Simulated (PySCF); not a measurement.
# C10H8: electronic structure in real space

For C10H8, the scripts below analyse its density (charges, bond critical points, surface potential) and measure its response to a uniform field.

Program: PySCF 2.14.0. Level of theory: levels as typed in each script, gas phase, geometry from GFN2-xTB. These are calculated values, not measurements.

## Step 1: Starting geometry

18 atoms, charge 0, spin multiplicity 1.

Bond lengths: C1–C2 1.404 Å, C1–C10 1.366 Å, C1–H11 1.080 Å, C2–C3 1.366 Å, C2–H12 1.080 Å, C3–C4 1.411 Å, C3–H13 1.081 Å, C4–C5 1.411 Å, C4–C9 1.420 Å, C5–C6 1.366 Å, C5–H14 1.081 Å, C6–C7 1.404 Å, C6–H15 1.080 Å, C7–C8 1.366 Å, C7–H16 1.080 Å, C8–C9 1.411 Å, C8–H17 1.081 Å, C9–C10 1.411 Å and more. Angles: C2–C1–C10 120.3°, C2–C1–H11 119.3°, C10–C1–H11 120.3°, C1–C2–C3 120.3°, C1–C2–H12 119.3°, C3–C2–H12 120.3°, C2–C3–C4 120.8°, C2–C3–H13 120.6°, C4–C3–H13 118.6°, C3–C4–C5 122.2°, C3–C4–C9 118.9°, C5–C4–C9 118.9°, C4–C5–C6 120.8°, C4–C5–H14 118.6°, C6–C5–H14 120.6°, C5–C6–C7 120.3°, C5–C6–H15 120.3°, C7–C6–H15 119.3° and more.

Geometry (Å):

```xyz
18
charge 0, multiplicity 1
C    -2.4143   -0.7019    0.0000
C    -2.4143    0.7019    0.0000
C    -1.2348    1.3919    0.0000
C     0.0000    0.7098    0.0000
C     1.2348    1.3919    0.0000
C     2.4143    0.7019    0.0000
C     2.4143   -0.7019    0.0000
C     1.2348   -1.3919    0.0000
C     0.0000   -0.7098    0.0000
C    -1.2348   -1.3919    0.0000
H    -3.3561   -1.2311    0.0000
H    -3.3561    1.2311    0.0000
H    -1.2295    2.4729    0.0000
H     1.2295    2.4729    0.0000
H     3.3562    1.2311    0.0000
H     3.3562   -1.2311    0.0000
H     1.2295   -2.4729    0.0000
H    -1.2295   -2.4729    0.0000
```

## Step 2: Density, bond paths and surface potential (PBE/def2-svp)

Input file input.py:

```python
import numpy as np
from pyscf import gto, scf, dft
from pyscf.scf import atom_ks, atom_hf
from scipy.linalg import block_diag

def solve(mol, dm0=None, hcore=None):
    mf = (dft.UKS if mol.spin else dft.RKS)(mol, xc='pbe')
    mf.grids.level = 3
    mf = mf.density_fit(auxbasis='def2-universal-jkfit')
    mf.conv_tol, mf.max_cycle = 1e-8, 80
    if hcore is not None:
        mf.get_hcore = lambda *args: hcore
    mf.kernel(dm0)
    if not mf.converged:
        mf = mf.newton().run(mf.mo_coeff, mf.mo_occ, max_cycle=30)
    assert mf.converged, 'SCF not converged'
    return mf

mol = gto.M(atom='''
C     -2.41425    -0.70195     0.00000
C     -2.41425     0.70195     0.00000
C     -1.23475     1.39191     0.00000
C     -0.00001     0.70983     0.00000
C      1.23476     1.39191     0.00000
C      2.41426     0.70195     0.00000
C      2.41426    -0.70195     0.00000
C      1.23476    -1.39191     0.00000
C     -0.00001    -0.70983     0.00000
C     -1.23475    -1.39191     0.00000
H     -3.35615    -1.23110     0.00000
H     -3.35615     1.23110     0.00000
H     -1.22954     2.47292     0.00000
H      1.22955     2.47292     0.00000
H      3.35616     1.23110     0.00000
H      3.35616    -1.23110     0.00000
H      1.22955    -2.47292     0.00000
H     -1.22954    -2.47292     0.00000
''', basis='def2-svp', charge=0, spin=0, verbose=4)
mf = solve(mol)
mf.analyze()
# spherically averaged free atoms, for the promolecule
atm = atom_ks.get_atm_nrks(mol, xc='pbe')
pro = block_diag(*[(atm[a[0]][2] * atm[a[0]][3]) @ atm[a[0]][2].T for a in mol._atom])
np.savez('result.npz', e=mf.e_tot, c=mf.mo_coeff, occ=mf.mo_occ, eps=mf.mo_energy, pro=pro, dip=mf.dip_moment(verbose=0), s2=mf.spin_square()[0])
```

The run is started by

```
> OMP_NUM_THREADS=1 python input.py
```

## Step 4: Response to an electric field (B3LYP/cc-pvdz)

Input file input.py:

```python
import numpy as np
from pyscf import gto, scf, dft
from pyscf.scf import atom_ks, atom_hf
from scipy.linalg import block_diag

def solve(mol, dm0=None, hcore=None):
    mf = (dft.UKS if mol.spin else dft.RKS)(mol, xc='b3lyp')
    mf.grids.level = 3
    mf = mf.density_fit(auxbasis='def2-universal-jkfit')
    mf.conv_tol, mf.max_cycle = 1e-8, 80
    if hcore is not None:
        mf.get_hcore = lambda *args: hcore
    mf.kernel(dm0)
    if not mf.converged:
        mf = mf.newton().run(mf.mo_coeff, mf.mo_occ, max_cycle=30)
    assert mf.converged, 'SCF not converged'
    return mf

mol = gto.M(atom='''
C     -2.41425    -0.70195     0.00000
C     -2.41425     0.70195     0.00000
C     -1.23475     1.39191     0.00000
C     -0.00001     0.70983     0.00000
C      1.23476     1.39191     0.00000
C      2.41426     0.70195     0.00000
C      2.41426    -0.70195     0.00000
C      1.23476    -1.39191     0.00000
C     -0.00001    -0.70983     0.00000
C     -1.23475    -1.39191     0.00000
H     -3.35615    -1.23110     0.00000
H     -3.35615     1.23110     0.00000
H     -1.22954     2.47292     0.00000
H      1.22955     2.47292     0.00000
H      3.35616     1.23110     0.00000
H      3.35616    -1.23110     0.00000
H      1.22955    -2.47292     0.00000
H     -1.22954    -2.47292     0.00000
''', basis='cc-pvdz', charge=0, spin=0, verbose=4)
field = np.array([0.005, 0.0, 0.0])  # atomic units
mol.set_common_orig(mol.atom_charges() @ mol.atom_coords() / mol.atom_charges().sum())
mf = solve(mol)
out = dict(dm0=mf.make_rdm1(), d0=mf.dip_moment(unit='AU'), e0=mf.e_tot)
for name, sign in (('p', 1), ('m', -1)):
    h = mf.get_hcore() + sign * np.einsum('x,xij->ij', field, mol.intor('int1e_r'))
    mi = solve(mol, mf.make_rdm1(), h)
    out.update({'dm' + name: mi.make_rdm1(), 'd' + name: mi.dip_moment(unit='AU'), 'e' + name: mi.e_tot})
# spherically averaged free atoms, for the promolecule
atm = atom_ks.get_atm_nrks(mol, xc='b3lyp')
pro = block_diag(*[(atm[a[0]][2] * atm[a[0]][3]) @ atm[a[0]][2].T for a in mol._atom])
np.savez('result.npz', pro=pro, **out)
```

(Steps that only read results are left out.)

Q: Predict the outcome of this session. Wanted: dipole moment; HOMO, LUMO; polarisability along the field.

**Answer**, as computed:

| quantity | value |
| --- | --- |
| dipole moment (PBE/def2-svp) | 0.00 D |
| HOMO, LUMO (PBE/def2-svp) | -5.41, -1.90 eV |
| polarisability along the field (B3LYP/cc-pvdz) | 156.2 bohr³ |

At PBE/def2-svp: The highest Hirshfeld charge is on H11, H12, H15 and H16 (+0.04 e), the lowest on C1, C2, C6 and C7 (−0.04 e). The geometry was not optimised at these levels.

**Sources of the measured values.**

Naphthalene (C₁₀H₈), the single molecule: measured energies and infrared bands

Q: How much energy does it take to ionise the molecule?
A: The ion signal at m/z = 128 sets in at 8.15 ± 0.05 eV when the energy of synchrotron photons is scanned [1]. The molecules were made from 1-indenyl and methyl radicals in a reactor at 1425 K and then expanded supersonically [1]. They were identified as naphthalene because a reference curve for that isomer reproduces the signal, and the onset agrees with the adiabatic ionisation energy which the paper quotes from earlier work [1].

Q: Where does the first electronic excitation begin?
A: The 0–0 band of S₁ ← S₀ was placed at 32028.18 cm⁻¹, or about 4.0 eV, by two-colour resonant ionisation in a supersonic argon beam [4]. It joins the lowest vibrational levels of the two states, so it is to be compared with an adiabatic energy that includes zero-point terms. The figure is roughly 10 cm⁻¹ above the usual gas-phase origin, which is about the size of the correction from air to vacuum wavelengths and may come from it.

Q: Which infrared bands does the cold, isolated molecule show?
A: Ion-dip spectroscopy of molecules cooled in an argon jet gives bands at 618.2, 782.7, 956.0, 1007.7, 1127.4, 1264.0 and 1387.9 cm⁻¹ [2]. The strongest, at 782.7 cm⁻¹, is the out-of-plane bend of all the C–H bonds, and the position is that of the middle component of a triplet [2]. Harmonic frequencies should lie above the measured ones, by roughly 1–3% for bands in this range and about 4% for C–H stretches.

Q: What changes when the molecule sits in water ice?
A: In porous amorphous ice deposited at 20 K, with one naphthalene to 60 waters, reflection-absorption spectra show bands at 798, 1011, 1130, 1213, 1250, 1271, 1390, 1512 and 1599 cm⁻¹ [3]. The band at 798 cm⁻¹ is probably the same bend that lies at 782.7 cm⁻¹ in the jet. The difference of about 15 cm⁻¹ may be due to the surrounding water, so the jet value is the better one for a free molecule.

Q: Are the C–H stretches seen in the ice?
A: Yes, at 3060 and 3072 cm⁻¹, together with a further band at 970 cm⁻¹ [3]. Broad absorption by the ice obscured this group at first, and the three bands were identified in difference spectra, as losses, once hydrogen atoms had consumed part of the naphthalene [3].

Sources

[1] "Molecular mass growth through ring expansion in polycyclic aromatic hydrocarbons via radical–radical reactions" (2019, doi:10.1038/s41467-019-11652-5)
[2] "Anharmonicity in the mid-infrared spectra of polycyclic aromatic hydrocarbons: Molecular beam spectroscopy and calculations" (2019, arXiv:1907.09351)
[3] "Penetration of Non-energetic Hydrogen Atoms into Amorphous Solid Water and their Reaction with Embedded Benzene and Naphthalene" (2022, arXiv:2205.15472)
[4] "High-resolution IR absorption spectroscopy of polycyclic aromatic hydrocarbons: the realm of anharmonicity" (2015, arXiv:1510.04948)

Timing: of two timed runs behind this (inputs of 18 atoms), the shorter took 25 s of wall time and the longer 50 s, on one thread of Intel Xeon 6975P-C (Granite Rapids). The hosts were shared with other jobs, which can slow a run.
